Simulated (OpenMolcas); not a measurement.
**Ni⁴⁺ among point charges: CASSCF and CASPT2 levels and susceptibility**

Aim: the splitting of the states of Ni⁴⁺ in the field of 6 point charges, its lowest levels with spin-orbit coupling and its magnetic susceptibility.

The numbers are computed with OpenMolcas 26.06 (state-averaged CASSCF and CASPT2, spin-orbit coupling by RASSI with atomic mean-field integrals), except any that are marked as measured or tabulated.

**1. The system**

| Item | Value |
| --- | --- |
| Species | Ni⁴⁺ (nickel, Z = 28, 24 electrons) |
| Basis | ANO-RCC-VTZP [6s5p3d2f1g], 59 functions |
| Scalar Hamiltonian | DKH2, point nucleus |
| Inactive shells | 1s 2s 2p 3s 3p |
| Active space | 6 electrons in 5 orbitals (3d) |
| Some configurations of this space | 3d6 |
| Orbitals | optimised for each spin and parity, averaged over all roots |

Outer shells as boxes (Hund's rule):

3d6
```
3d [↑↓][↑ ][↑ ][↑ ][↑ ]
```

The ion sits among 6 point charges of -2 e arranged as an octahedron (Oh), 2.18 Å from the ion.

Each step is its own input file, run in one work folder so that later steps find the files of earlier ones. Labels, J, g values, rates, χT and fits are worked out afterwards by a script from the matrices that RASSI stores. The input lists half of the charges; inversion (Group=XYZ) makes the rest.

**2. One- and two-electron integrals**

File a.inp:

```
&GATEWAY
Coord
1

Ni 0.0 0.0 0.0
Basis=ANO-RCC-VTZP
Group=XYZ
NoMove
AngMom=0.0 0.0 0.0
AMFI
XField
3 Angstrom 0
2.180000 0.000000 0.000000 -2.000000
0.000000 2.180000 0.000000 -2.000000
0.000000 0.000000 2.180000 -2.000000
&SEWARD
```

Command:

```bash
OMP_NUM_THREADS=1 MOLCAS_MEM=1689 MOLCAS_PROJECT=a pymolcas a.inp > a.log
```

The log of the run:

```text
Basis set label: NI.ANO-RCC...6S5P3D2F1G.

      Electronic valence basis set:
      ------------------
      Associated Effective Charge  28.000000 au
      Associated Actual Charge     28.000000 au
      Nuclear Model: Point charge

      Shell  nPrim  nBasis  Cartesian Spherical Contaminant
         s      21       6        X
         p      15       5        X
         d      10       3                 X
         f       6       2                 X
         g       4       1                 X
                  Relativistic Douglas-Kroll-Hess integrals:
                    - DKH order of Hamiltonian: 2
                    - DKH order of Properties : 0
                  Atomic mean-field integrals
```

**3. CASSCF: quintets of even parity, 5 roots**

File a.inp:

```
&RASSCF
FileOrb=start.orb
Symmetry=1
Spin=5
nActEl=6 0 0
Inactive=3 6
Ras2=5 0
CIRoot=5 5 1
SDav=5
CIMx=300
Iter=120 100
PrWF=0.3
OrbListing=Nothing
MaxOrb=0
>>> COPY $Project.JobIph JOB001
```

start.orb holds the contracted functions of the basis, ordered by shell, or the orbitals of the step before.

The log of the run, shortened:

```text
[...]
      Number of active orbitals                  5
[...]
      Spin quantum number                      2.0
[...]
      Active orbitals                            5   0
[...]
      Number of CSFs                             5
      Number of root(s) required                 5
[...]
      Convergence after  8 iterations
[...]
      Natural orbitals and occupation numbers for root  1
      sym 1:   2.000000   1.000000   1.000000   1.000000   1.000000
      Natural orbitals and occupation numbers for root  2
      sym 1:   1.000000   2.000000   1.000000   1.000000   1.000000
      Natural orbitals and occupation numbers for root  3
      sym 1:   1.000000   1.000000   1.000000   2.000000   1.000000
::    RASSCF root number  1 Total energy:  -1526.71628192
::    RASSCF root number  2 Total energy:  -1526.71628192
::    RASSCF root number  3 Total energy:  -1526.71628192
::    RASSCF root number  4 Total energy:  -1526.71117692
::    RASSCF root number  5 Total energy:  -1526.71117692
```

**4. CASSCF: triplets of even parity, 45 roots**

File a.inp:

```
&RASSCF
FileOrb=start.orb
Symmetry=1
Spin=3
nActEl=6 0 0
Inactive=3 6
Ras2=5 0
CIRoot=45 45 1
SDav=45
CIMx=300
Iter=120 100
PrWF=0.3
OrbListing=Nothing
MaxOrb=0
>>> COPY $Project.JobIph JOB002
```

The log of the run, shortened:

```text
[...]
      Number of active orbitals                  5
[...]
      Spin quantum number                      1.0
[...]
      Active orbitals                            5   0
[...]
      Number of CSFs                            45
      Number of root(s) required                45
[...]
      Convergence after  7 iterations
[...]
      Natural orbitals and occupation numbers for root  1
      sym 1:   1.450440   0.754100   0.917718   1.394699   1.483042
      Natural orbitals and occupation numbers for root  2
      sym 1:   1.396290   0.757939   1.449600   0.913751   1.482420
      Natural orbitals and occupation numbers for root  3
      sym 1:   1.473572   1.370823   1.479070   0.674588   1.001947
::    RASSCF root number  1 Total energy:  -1526.58463292
::    RASSCF root number  2 Total energy:  -1526.58463292
::    RASSCF root number  3 Total energy:  -1526.58463292
[...]
::    RASSCF root number 27 Total energy:  -1526.54495502
::    RASSCF root number 28 Total energy:  -1526.54495502
::    RASSCF root number 29 Total energy:  -1526.54495502
::    RASSCF root number 30 Total energy:  -1526.54406058
```

**5. Reference wave functions, singlets of even parity, 50 roots**

File a.inp:

```
&RASSCF
FileOrb=start.orb
Symmetry=1
Spin=1
nActEl=6 0 0
Inactive=3 6
Ras2=5 0
CIRoot=50 50 1
SDav=50
CIMx=300
Iter=120 100
PrWF=0.3
OrbListing=Nothing
MaxOrb=0
>>> COPY $Project.JobIph JOB003
```

The log of the run, shortened:

```text
[...]
      Number of active orbitals                  5
[...]
      Spin quantum number                      0.0
[...]
      Active orbitals                            5   0
[...]
      Number of CSFs                            50
      Number of root(s) required                50
[...]
      Convergence after  7 iterations
[...]
      Natural orbitals and occupation numbers for root  1
      sym 1:   1.718246   0.422630   0.422630   1.718246   1.718246
      Natural orbitals and occupation numbers for root  2
      sym 1:   1.778349   1.001996   0.420877   1.756708   1.042070
      Natural orbitals and occupation numbers for root  3
      sym 1:   1.679511   0.484944   0.935496   1.098974   1.801075
::    RASSCF root number  1 Total energy:  -1526.52113342
::    RASSCF root number  2 Total energy:  -1526.51925792
::    RASSCF root number  3 Total energy:  -1526.51925792
[...]
::    RASSCF root number 27 Total energy:  -1526.44979006
::    RASSCF root number 28 Total energy:  -1526.44979006
::    RASSCF root number 29 Total energy:  -1526.41259486
::    RASSCF root number 30 Total energy:  -1526.41171540
```

**6. RASSI: spin-orbit coupling between the states**

File a.inp:

```
&RASSI
NrOfJobIphs=3 5 45 50
1 2 3 4 5
1 2 3 4 5 6 7 8 9 10 11 12 13 14 15 16 17 18 19 20 21 22 23 24 25 26 27
28 29 30 31 32 33 34 35 36 37 38 39 40 41 42 43 44 45
1 2 3 4 5 6 7 8 9 10 11 12 13 14 15 16 17 18 19 20 21 22 23 24 25 26 27
28 29 30 31 32 33 34 35 36 37 38 39 40 41 42 43 44 45 46 47 48 49 50
IphNames
JOB001
JOB002
JOB003
EJob
SpinOrbit
DIPRint=1.0
SOCoupling=1000.0
Subsets=2
Property=9
'ANGMOM' 1 'ANGMOM' 2 'ANGMOM' 3 'MLTPL  1' 1 'MLTPL  1' 2 'MLTPL  1' 3
'AMFI' 1 'AMFI' 2 'AMFI' 3
SOProperty=3
'ANGMOM' 1 'ANGMOM' 2 'ANGMOM' 3
```

The log of the run:

```text
SPIN-FREE ENERGIES:
  (Shifted by EMIN (a.u.) =      -1526.7162819236)

 SF State       Relative EMIN(au)   Rel lowest level(eV)    D:o, cm**(-1)      L_eff

     1             0.0000000000        0.0000000000              0.0000         2.0
     2             0.0000000000        0.0000000000              0.0000         2.0
     3             0.0000000000        0.0000000000              0.0000         2.0
     4             0.0051050004        0.1389141387           1120.4181         2.0
     5             0.0051050004        0.1389141387           1120.4181         2.0
     6             0.1316490080        3.5823520060          28893.6175         4.9
     7             0.1316490080        3.5823520060          28893.6175         4.9
     8             0.1316490080        3.5823520060          28893.6175         4.9
     9             0.1330953608        3.6217092691          29211.0552         5.0
    10             0.1330953608        3.6217092691          29211.0552         5.0
    11             0.1330953608        3.6217092691          29211.0552         5.0
    12             0.1363955744        3.7115126567          29935.3684         4.9
    13             0.1363955744        3.7115126567          29935.3684         4.9
    14             0.1363955744        3.7115126567          29935.3684         4.9
    15             0.1364879016        3.7140250078          29955.6319         5.0
    16             0.1364879016        3.7140250078          29955.6319         5.0
    17             0.1490908646        4.0569691020          32721.6625         1.7
    18             0.1490908646        4.0569691020          32721.6625         1.7
    19             0.1490908646        4.0569691020          32721.6625         1.7
    20             0.1547194139        4.2101297313          33956.9863         3.0
    21             0.1547194139        4.2101297313          33956.9863         3.0
    22             0.1547194139        4.2101297313          33956.9863         3.0
    23             0.1552348617        4.2241557818          34070.1141         2.9
    24             0.1552348617        4.2241557818          34070.1141         2.9
    25             0.1552348617        4.2241557818          34070.1141         2.9
    26             0.1562069284        4.2506070626          34283.4580         3.0
    27             0.1669116584        4.5418976064          36632.8747         4.0
    28             0.1669116584        4.5418976064          36632.8747         4.0
    29             0.1669116584        4.5418976064          36632.8747         4.0
    30             0.1698022415        4.6205543788          37267.2844         4.0
    31             0.1698022415        4.6205543788          37267.2844         4.0
    32             0.1713269052        4.6620425922          37601.9094         4.0
    33             0.1713269052        4.6620425922          37601.9094         4.0
    34             0.1713269052        4.6620425922          37601.9094         4.0
    35             0.1722213402        4.6863814088          37798.2152         4.0
    51             0.1951485066        5.3102613896          42830.1466         5.8
    52             0.1970240026        5.3612962337          43241.7703         5.9
    53             0.1970240026        5.3612962337          43241.7703         5.9
    54             0.1970240026        5.3612962337          43241.7703         5.9
    55             0.1988625923        5.4113268082          43645.2941         6.0
Eigenvalues of complex Hamiltonian:
   -----------------------------------
  (Shifted by EMIN (a.u.) =      -1526.7162819236)

 SO State       Relative EMIN(au)   Rel lowest level(eV)    D:o, cm**(-1)     J-value

     1            -0.0035094700        0.0000000000              0.0000         3.1
     2            -0.0035094700        0.0000000000              0.0000         3.2
     3            -0.0035094700        0.0000000000              0.0000         3.1
     4            -0.0026650484        0.0229778836            185.3291         3.3
     5            -0.0026650484        0.0229778836            185.3291         2.8
     6            -0.0024058690        0.0300305128            242.2124         2.9
     7            -0.0024058690        0.0300305128            242.2124         2.7
     8            -0.0024058690        0.0300305128            242.2124         3.5
     9            -0.0017200734        0.0486919613            392.7272         3.0
    10             0.0003496182        0.1050111399            846.9720         2.1
    11             0.0003496182        0.1050111399            846.9720         2.8
    12             0.0003496182        0.1050111399            846.9720         2.1
    13             0.0011654716        0.1272116407           1026.0311         2.2
    14             0.0011654716        0.1272116407           1026.0311         2.2
    15             0.0011654716        0.1272116407           1026.0311         2.0
    16             0.0049159153        0.2292664149           1849.1583         2.4
    17             0.0057092765        0.2508548716           2023.2810         1.7
    18             0.0057092765        0.2508548716           2023.2810         2.1
    19             0.0057092765        0.2508548716           2023.2810         2.1
    20             0.0062128385        0.2645574928           2133.8001         1.4
    21             0.0062128385        0.2645574928           2133.8001         2.1
    22             0.0071390171        0.2897600949           2337.0728         1.1
    23             0.0071390171        0.2897600949           2337.0728         1.1
    24             0.0071390171        0.2897600949           2337.0728         1.2
    25             0.0078273420        0.3084903701           2488.1426         0.6
    26             0.1296823586        3.6243342943          29232.2275         5.7
    27             0.1296823586        3.6243342943          29232.2275         3.5
    28             0.1298620768        3.6292246747          29271.6711         5.4
    29             0.1298620768        3.6292246747          29271.6711         5.4
    30             0.1298620768        3.6292246748          29271.6711         2.7
    31             0.1309944130        3.6600371130          29520.1901         4.8
    32             0.1317112780        3.6795440023          29677.5238         3.8
    33             0.1317112780        3.6795440023          29677.5238         3.8
    34             0.1317112780        3.6795440022          29677.5238         4.6
    35             0.1319454904        3.6859172469          29728.9275         4.7
    36             0.1319454904        3.6859172469          29728.9275         4.3
    37             0.1319454904        3.6859172469          29728.9275         4.3
    38             0.1322222113        3.6934472070          29789.6607         3.5
    39             0.1331842377        3.7196252775          30000.8011         3.1
    40             0.1331842377        3.7196252774          30000.8011         4.2
    41             0.1331842377        3.7196252774          30000.8011         4.2
Weights of the five most important spin-orbit-free states for each spin-orbit state.

 SO State  Total energy (au)           Spin-free states, spin, and weights
 -------------------------------------------------------------------------------------------------------
    1        -0.003509       2 2.0  0.3729    3 2.0  0.2880    1 2.0  0.2875    5 2.0  0.0260    4 2.0  0.0236
    2        -0.003509       3 2.0  0.3556    1 2.0  0.3217    2 2.0  0.2711    5 2.0  0.0278    4 2.0  0.0218
    3        -0.003509       1 2.0  0.3392    3 2.0  0.3047    2 2.0  0.3045    4 2.0  0.0290    5 2.0  0.0206
    4        -0.002665       3 2.0  0.4224    2 2.0  0.3629    4 2.0  0.0798    5 2.0  0.0798    1 2.0  0.0531
    5        -0.002665       1 2.0  0.5058    2 2.0  0.1960    3 2.0  0.1365    4 2.0  0.0798    5 2.0  0.0798
    6        -0.002406       1 2.0  0.3613    2 2.0  0.2739    3 2.0  0.1806    4 2.0  0.1066    5 2.0  0.0756
    7        -0.002406       1 2.0  0.4106    3 2.0  0.2179    2 2.0  0.1873    4 2.0  0.1206    5 2.0  0.0617
    8        -0.002406       3 2.0  0.4173    2 2.0  0.3546    5 2.0  0.1361    4 2.0  0.0462    1 2.0  0.0438
    9        -0.001720       3 2.0  0.2234    1 2.0  0.2234    2 2.0  0.2234    5 2.0  0.1637    4 2.0  0.1637
   10         0.000350       1 2.0  0.4440    3 2.0  0.3859    2 2.0  0.0731    5 2.0  0.0709    4 2.0  0.0249
   11         0.000350       3 2.0  0.4497    2 2.0  0.4407    4 2.0  0.0944    1 2.0  0.0126    5 2.0  0.0014
   12         0.000350       1 2.0  0.4464    2 2.0  0.3891    5 2.0  0.0714    3 2.0  0.0674    4 2.0  0.0243
```

These steps took 17 s in all on 1 thread of Intel Xeon 6975P-C (Granite Rapids), shared host.

States without spin-orbit coupling:

```csv
state,degeneracy,E (cm-1),free-ion L (%)
5T2,3,0,D (100)
5E,2,1120,D (100)
3T1,3,28894,H (97)
3T2,3,29211,H (99)
3T1,3,29935,H (96)
3E,2,29956,H (100)
3T1,3,32722,P (81)
3T2,3,33957,F (97)
3T1,3,34070,F (79)
3A2,1,34283,F (100)
3T2,3,36633,G (98)
3E,2,37267,G (100)
3T1,3,37602,G (97)
3A1,1,37798,G (100)
1A1,1,42830,I (86)
1T1,3,43242,I (93)
1T2,3,43645,I (99)
1A2,1,44479,I (100)
1E,2,44636,I (92)
1T2,3,44652,I (98)
1A1,1,45889,G (84)
1T1,3,46228,G (93)
1E,2,46473,G (93)
1T2,3,47350,G (97)
```

With spin-orbit coupling:

| E (cm-1) | Degeneracy | Label | 2S+1 |
| --- | --- | --- | --- |
| 0.0 | 3 | T2 | 5 |
| 185.3 | 2 | E | 5 |
| 242.2 | 3 | T1 | 5 |
| 392.7 | 1 | A1 | 5 |
| 847.0 | 3 | T1 | 5 |
| 1026 | 3 | T2 | 5 |
| 1849 | 1 | A2 | 5 |
| 2023 | 3 | T2 | 5 |
| 2134 | 2 | E | 5 |
| 2337 | 3 | T1 | 5 |
| 2488 | 1 | A1 | 5 |
| 29232 | 2 | E | 3 |
| 29272 | 3 | T2 | 3 |
| 29520 | 1 | A2 | 3 |
| 29678 | 3 | T1 | 3 |
| 29729 | 3 | T2 | 3 |
| 29790 | 1 | A1 | 3 |
| 30001 | 3 | T1 | 3 |
| 30113 | 2 | E | 3 |
| 30320 | 1 | A1 | 3 |
| 30341 | 3 | T2 | 3 |
| 30359 | 3 | T1 | 3 |
| 30682 | 2 | E | 3 |
| 30687 | 3 | T1 | 3 |

The table of states holds 24 of 43 computed; the rest, higher up, is left out.

Powder χT (cm³ K/mol): 3.62 at 2 K, 3.66 at 5 K, 3.72 at 10 K, 3.85 at 20 K, 4.22 at 50 K, 4.70 at 100 K, 4.96 at 150 K, 5.09 at 200 K, 5.16 at 250 K, 5.19 at 300 K.

(Continued in part 2 of 2.)
